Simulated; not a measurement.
# BGeH₅+ (quartet): inputs that go wrong

1 input is run for BGeH₅+ (quartet) as typed; the log has to tell whether the result can be used and what must change.

Program: an electronic-structure code, Gaussian basis. Level of theory: the settings change from run to run. These are calculated values, not measurements.

21 further runs of the same task are left out: 7 that didn't finish, 14 set aside as unsound or not needed. Runs told in other sessions of the task aren't counted.

### Step 1. The system

The geometry is a PBE0/def2-TZVP stationary point (not a proven minimum) of the parent state, kept for this charge and spin. No spin-orbit coupling is included. The filled d shell of Ge may be among the frozen orbitals whatever the setting's name suggests.

7 atoms, charge 1, spin multiplicity 4.

Atoms are counted from 1 here; the program's logs count them from 0.

Bond lengths: Ge1–B2 2.205 Å, Ge1–H3 1.535 Å, Ge1–H4 1.535 Å, Ge1–H5 1.537 Å, B2–H6 1.202 Å, B2–H7 1.202 Å. Angles: B2–Ge1–H3 104.9°, B2–Ge1–H4 104.9°, B2–Ge1–H5 109.6°, H3–Ge1–H4 113.2°, H3–Ge1–H5 111.8°, H4–Ge1–H5 111.8°, Ge1–B2–H6 91.6°, Ge1–B2–H7 91.6°, H6–B2–H7 131.7°.

### Step 2. Attempt 1

in.yaml

```yaml
crystal:
  periodic: [false, false, false]
  atoms:
    - {symbol: Ge, position_ang: [-0.009150, 0.000000, 0.305594]}
    - {symbol: B, position_ang: [0.133797, 0.000000, -1.895159]}
    - {symbol: H, position_ang: [0.709968, -1.282092, 0.749236]}
    - {symbol: H, position_ang: [0.709968, 1.282092, 0.749236]}
    - {symbol: H, position_ang: [-1.487565, 0.000000, 0.727212]}
    - {symbol: H, position_ang: [-0.354021, -1.096997, -1.961000]}
    - {symbol: H, position_ang: [-0.354021, 1.096997, -1.961000]}
basis:
  gaussian: {orbitals: cc-pVDZ}
total_charge: 1
magnetization: {spin_polarized: false, initial_magnetization: 3}
hamiltonian: {xc: {name: PBE0}}
correlation: {method: mp2, frozen_orbitals: {Ge: 9}}
scf: {lower_state_search: light}
```

Command:

```console
dft run in.yaml --threads 1 --pin off --events-out ev --progress --plain --max-ram 2393MiB
```

Log:

```text
Functional definition: PBE0
  name "PBE0"
  cite "Adamo & Barone, J. Chem. Phys. 110, 6158 (1999) doi:10.1063/1.478522"
  cite "Perdew, Burke & Ernzerhof, Phys. Rev. Lett. 77, 3865 (1996) doi:10.1103/PhysRevLett.77.3865"
  parent pbe
  parameter a = 0.25
  parameter kappa = 0.804
  parameter beta = 0.06672455060314922
  exchange = (1 - a)*pbe_x(kappa = kappa, mu = beta*pi^2/3) + a*exact_x
  correlation = pbe_c(beta = beta)
Error: "frozen_orbitals" has no count for B
```

Wall time 0.06 s (1 thread of Arm Neoverse V1, shared host).

Diagnosis: The run was refused. The frozen-orbital counts are incomplete or too large. To mend it, leave frozen_orbitals out, or give each element a count that its core has.

### Step 3. Summary

```csv
attempt,level,ended,cause,time
1,MP2/cc-pVDZ,refused,the frozen-orbital counts are incomplete or too large,0.06 s
```

1 refused.
